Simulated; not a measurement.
**F3HNTa: a spread of methods and bases**

Aim: run F3HNTa under a spread of inputs, and see what each costs and gives.

Program: an electronic-structure code, Gaussian basis. Level of theory: the settings change from run to run. These are calculated values, not measurements.

## 1. The relaxed structure

The geometry comes from an earlier relaxation with PBE0-D4 in a triple-zeta def2 set; it is a stationary point. Ta takes a core potential in def2 sets; no spin-orbit term is included.

SMILES `[NH]=[Ta]([F])([F])[F]`, 6 atoms, charge 0, spin multiplicity 1.

Atoms are counted from 1 here; the program's logs count them from 0.

Bond lengths: N1–Ta2 1.752 Å, N1–H6 1.006 Å, Ta2–F3 1.875 Å, Ta2–F4 1.875 Å, Ta2–F5 1.875 Å. Angles: Ta2–N1–H6 179.9°, N1–Ta2–F3 108.4°, N1–Ta2–F4 108.4°, N1–Ta2–F5 108.4°, F3–Ta2–F4 110.6°, F3–Ta2–F5 110.6°, F4–Ta2–F5 110.5°.

## 2. BLYP/ANO-RCC-VTZP

Set apart from the defaults: D3(BJ) with three-body dispersion, high accuracy.

in.yaml

```yaml
crystal:
  periodic: [false, false, false]
  atoms:
    - {symbol: N, position_ang: [-0.785591, 0.677481, 0.752008]}
    - {symbol: Ta, position_ang: [0.286063, -0.253220, -0.274967]}
    - {symbol: F, position_ang: [1.488828, -1.187016, 0.818580]}
    - {symbol: F, position_ang: [-0.750520, -1.446747, -1.282643]}
    - {symbol: F, position_ang: [1.203843, 0.932784, -1.399881]}
    - {symbol: H, position_ang: [-1.400521, 1.212718, 1.340702]}
basis:
  gaussian: {orbitals: ANO-RCC-VTZP}
hamiltonian: {xc: {name: BLYP}, dispersion: d3bjatm}
accuracy: high
output: {forces: true}
```

On the command line:

```console
> dft run in.yaml --threads 4 --pin off --events-out ev --progress --plain --max-ram 10444MiB
```

Standard output:

```text
Functional definition: BLYP
  name "BLYP"
  cite "Becke, Phys. Rev. A 38, 3098 (1988) doi:10.1103/PhysRevA.38.3098"
  cite "Lee, Yang & Parr, Phys. Rev. B 37, 785 (1988) doi:10.1103/PhysRevB.37.785"
  parameter beta = 0.0042
  parameter a = 0.04918
  parameter b = 0.132
  parameter c = 0.2533
  parameter d = 0.349
  exchange = b88_x(beta = beta)
  correlation = lyp_c(a = a, b = b, c = c, d = d)
4475 factors; integrals over basis functions are off by at most 5.7e-9 eV
mean field evaluation 1: about -434366.4951 eV, gradient 1.3e2 eV
mean field evaluation 2: about -434126.7788 eV, gradient 4.0e2 eV
mean field evaluation 4: about -434389.6724 eV, gradient 3.6e1 eV
mean field evaluation 8: about -434391.0663 eV, gradient 1.2e0 eV
mean field evaluation 16: about -434391.0709 eV, gradient 2.4e-4 eV
mean field -434391.07085103 eV, -15963.5774129322 hartree, gradient 4.5e-8 eV, S^2 0.000000; 0 other end points of the search recorded, 0 dependent functions left out
the calculation of the forces begins
reference -434391.07090922 eV, -15963.5774150708 hartree; 54, 54 occupied and 184, 184 virtual orbitals, 4475 factors
Total energy: -434391.28874776 eV, -15963.5854204893 hartree
Relativity: scalar
Atom 0 at    -0.785591     0.677481     0.752008 Å, force    -0.407968     0.355408     0.390662 eV/Å
Atom 1 at     0.286063    -0.253220    -0.274967 Å, force     0.292201    -0.254266    -0.280230 eV/Å
Atom 2 at     1.488828    -1.187016     0.818580 Å, force     0.346703    -0.268782     0.324329 eV/Å
Atom 3 at    -0.750520    -1.446747    -1.282643 Å, force    -0.307760    -0.344858    -0.289872 eV/Å
Atom 4 at     1.203843     0.932784    -1.399881 Å, force     0.263643     0.350852    -0.324228 eV/Å
Atom 5 at    -1.400521     1.212718     1.340702 Å, force    -0.186818     0.161647     0.179338 eV/Å
Dipole moment:    -0.093341     0.081444     0.089321 e Å
```

Run time: 3.9 min. Hardware: 4 threads of Arm Neoverse V1, shared host; peak memory 2 GiB.

Largest force 0.667 eV/Å, dipole 0.73 D.

## 3. PBE0/def2-mTZVPP

Options: multiplicity 3, atoms shaken by 0.03 Å, a point charge of 2.00 e beside it.

in.yaml

```yaml
crystal:
  periodic: [false, false, false]
  atoms:
    - {symbol: N, position_ang: [-0.808028, 0.628221, 0.714224]}
    - {symbol: Ta, position_ang: [0.325724, -0.224478, -0.248137]}
    - {symbol: F, position_ang: [1.468370, -1.203979, 0.799482]}
    - {symbol: F, position_ang: [-0.787423, -1.382014, -1.305487]}
    - {symbol: F, position_ang: [1.151724, 0.938387, -1.351927]}
    - {symbol: H, position_ang: [-1.411930, 1.211799, 1.306810]}
basis:
  gaussian: {orbitals: def2-mTZVPP, point_charges: [{charge: 2.00, position_ang: [6.344, 0.610, -0.440]}]}
magnetization: {spin_polarized: true, initial_magnetization: 2}
hamiltonian: {xc: {name: PBE0}}
output: {forces: true}
```

The command is unchanged.

Standard output, shortened:

```text
Functional definition: PBE0
  name "PBE0"
  cite "Adamo & Barone, J. Chem. Phys. 110, 6158 (1999) doi:10.1063/1.478522"
  cite "Perdew, Burke & Ernzerhof, Phys. Rev. Lett. 77, 3865 (1996) doi:10.1103/PhysRevLett.77.3865"
  parent pbe
[...]
1112 factors; their error is unknown
[...]
mean field -11203.75604477 eV, -411.7304404667 hartree, gradient 1.5e-7 eV, S^2 2.004162; 6 other end points of the search recorded, 0 dependent functions left out
[...]
reference -11203.75610193 eV, -411.7304425674 hartree; 25, 23 occupied and 112, 114 virtual orbitals, 1112 factors
Total energy: -11203.75610193 eV, -411.7304425674 hartree
Atom 0 at    -0.808028     0.628221     0.714224 Å, force    -6.357635     6.250032     6.794407 eV/Å
Atom 1 at     0.325724    -0.224478    -0.248137 Å, force     3.021811    -6.365054    -4.609700 eV/Å
Atom 2 at     1.468370    -1.203979     0.799482 Å, force     1.239628    -2.066589     1.851379 eV/Å
Atom 3 at    -0.787423    -1.382014    -1.305487 Å, force     0.956765    -0.211706    -0.478503 eV/Å
Atom 4 at     1.151724     0.938387    -1.351927 Å, force     1.221194     2.843879    -3.174303 eV/Å
Atom 5 at    -1.411930     1.211799     1.306810 Å, force     0.154781    -0.422440    -0.398472 eV/Å
Dipole moment:    -0.928768     0.285709     0.399801 e Å
```

It took 14 s on 4 threads of Arm Neoverse V1, shared host; peak memory 0.58 GiB.

Largest force 11.209 eV/Å, dipole 5.05 D, ⟨S²⟩ 2.004.

## 4. PBE-QIDH/def2-SVP

Options: atoms shaken by 0.03 Å, the search for lower states set to light.

in.yaml

```yaml
crystal:
  periodic: [false, false, false]
  atoms:
    - {symbol: N, position_ang: [-0.773350, 0.706752, 0.776477]}
    - {symbol: Ta, position_ang: [0.278836, -0.258469, -0.275928]}
    - {symbol: F, position_ang: [1.447276, -1.154648, 0.830607]}
    - {symbol: F, position_ang: [-0.746659, -1.414607, -1.297336]}
    - {symbol: F, position_ang: [1.153887, 0.957879, -1.451921]}
    - {symbol: H, position_ang: [-1.354141, 1.219218, 1.387548]}
basis:
  gaussian: {orbitals: def2-SVP}
hamiltonian: {xc: {name: PBE-QIDH}}
scf: {lower_state_search: light}
```

Same command.

Standard output, shortened:

```text
Functional definition: PBE-QIDH
  name "PBE-QIDH"
  cite "Brémond, Sancho-García, Pérez-Jiménez & Adamo, J. Chem. Phys. 141, 031101 (2014) doi:10.1063/1.4890314"
  cite "Perdew, Burke & Ernzerhof, Phys. Rev. Lett. 77, 3865 (1996) doi:10.1103/PhysRevLett.77.3865"
[...]
890 factors; integrals over basis functions are off by at most 6.6e-4 eV
[...]
mean field -11179.69288431 eV, -410.8461356303 hartree, gradient 6.5e-6 eV, S^2 0.000000; 0 other end points of the search recorded, 0 dependent functions left out
4 core orbitals not correlated: weight in the atoms' cores, before any rotation towards them, 1.000 or more for the frozen orbitals, at most 0.000 for the correlated occupied ones
reference -11179.69290350 eV, -410.8461363356 hartree; 20, 20 occupied and 69, 69 virtual orbitals, 890 factors
second order -31.78178010 eV of doubles, -0.00000000 eV of singles
Total energy: -11190.28683020 eV, -411.2354559611 hartree
```

It took 1.6 s on 4 threads of Arm Neoverse V1, shared host.

## 5. B97M-V/def2-mTZVPP

Set apart from the defaults: charge -1, multiplicity 2, a grid of angular degree 47, high accuracy.

in.yaml

```yaml
crystal:
  periodic: [false, false, false]
  atoms:
    - {symbol: N, position_ang: [-0.785591, 0.677481, 0.752008]}
    - {symbol: Ta, position_ang: [0.286063, -0.253220, -0.274967]}
    - {symbol: F, position_ang: [1.488828, -1.187016, 0.818580]}
    - {symbol: F, position_ang: [-0.750520, -1.446747, -1.282643]}
    - {symbol: F, position_ang: [1.203843, 0.932784, -1.399881]}
    - {symbol: H, position_ang: [-1.400521, 1.212718, 1.340702]}
basis:
  gaussian: {orbitals: def2-mTZVPP, final_grid: {core_spheres: 20, valence_spheres: 16, degree: 47}}
total_charge: -1
magnetization: {spin_polarized: true, initial_magnetization: 1}
hamiltonian: {xc: {name: B97M-V}}
accuracy: high
output: {forces: true}
```

Same command.

Standard output:

```text
Functional definition: B97M-V
  name "B97M-V"
  cite "Mardirossian & Head-Gordon, J. Chem. Phys. 142, 074111 (2015) doi:10.1063/1.4907719"
  cite "Becke, J. Chem. Phys. 107, 8554 (1997) doi:10.1063/1.475007"
  cite "Vydrov & Van Voorhis, J. Chem. Phys. 133, 244103 (2010) doi:10.1063/1.3521275"
  # Of w^i u^j: cxij and so on, Table III.
  parameter cx00 = 1.000
  parameter cx01 = 1.308
  parameter cx02 = 1.901
  parameter cx10 = 0.416
  parameter cx11 = 3.070
  parameter css00 = 1.000
  parameter css02 = -1.855
  parameter css10 = -5.668
  parameter css32 = -20.497
  parameter css42 = -20.364
  parameter cos00 = 1.000
  parameter cos01 = 1.573
  parameter cos03 = -6.298
  parameter cos10 = 2.535
  parameter cos32 = -6.427
  parameter b = 6.0
  parameter c = 0.01
  gx(w, u) = cx00 + cx01*u + cx02*u^2 + (cx10 + cx11*u)*w
  gss(w, u) = css00 + css02*u^2 + css10*w + (css32*w^3 + css42*w^4)*u^2
  gos(w, u) = cos00 + cos01*u + cos03*u^3 + cos10*w + cos32*w^3*u^2
  exchange = spin_sum(e_x_unif_s*gx(b97_w, b97_u_x))
  correlation = spin_sum(e_c_pw_mod_same_spin*gss(b97_w, b97_u_same))
      + integral(e_c_pw_mod_opposite_spin*gos(b97_w_opposite, b97_u_opposite)) + vv10(b, c)
2674 factors; integrals over basis functions are off by at most 1.0e-7 eV
mean field evaluation 1: about -11203.9155 eV, gradient 5.2e1 eV
mean field evaluation 2: about -11066.5169 eV, gradient 1.6e2 eV
mean field evaluation 4: about -11212.6738 eV, gradient 2.0e1 eV
mean field evaluation 8: about -11215.0880 eV, gradient 1.2e0 eV
mean field evaluation 16: about -11215.1046 eV, gradient 4.4e-3 eV
mean field evaluation 32: about -11215.1046 eV, gradient 1.5e-7 eV
mean field -11215.10463841 eV, -412.1474935907 hartree, gradient 4.1e-8 eV, S^2 0.750861; 5 other end points of the search recorded, 0 dependent functions left out
the calculation of the forces begins
reference -11215.10464555 eV, -412.1474938530 hartree; 25, 24 occupied and 112, 113 virtual orbitals, 2674 factors
Total energy: -11215.10464555 eV, -412.1474938530 hartree
Atom 0 at    -0.785591     0.677481     0.752008 Å, force    -0.962200     0.836045     0.922150 eV/Å
Atom 1 at     0.286063    -0.253220    -0.274967 Å, force     0.119378    -0.105762    -0.111986 eV/Å
Atom 2 at     1.488828    -1.187016     0.818580 Å, force     0.625592    -0.488011     0.494502 eV/Å
Atom 3 at    -0.750520    -1.446747    -1.282643 Å, force    -0.465097    -0.614825    -0.530506 eV/Å
Atom 4 at     1.203843     0.932784    -1.399881 Å, force     0.487424     0.542609    -0.587833 eV/Å
Atom 5 at    -1.400521     1.212718     1.340702 Å, force     0.194903    -0.170056    -0.186328 eV/Å
Dipole moment:    -0.131314     0.114515     0.125472 e Å
```

Run time: 38 s. Hardware: 4 threads of Arm Neoverse V1, shared host; peak memory 0.64 GiB.

Largest force 1.573 eV/Å, ⟨S²⟩ 0.751.

(Continued in part 2 of 2.)
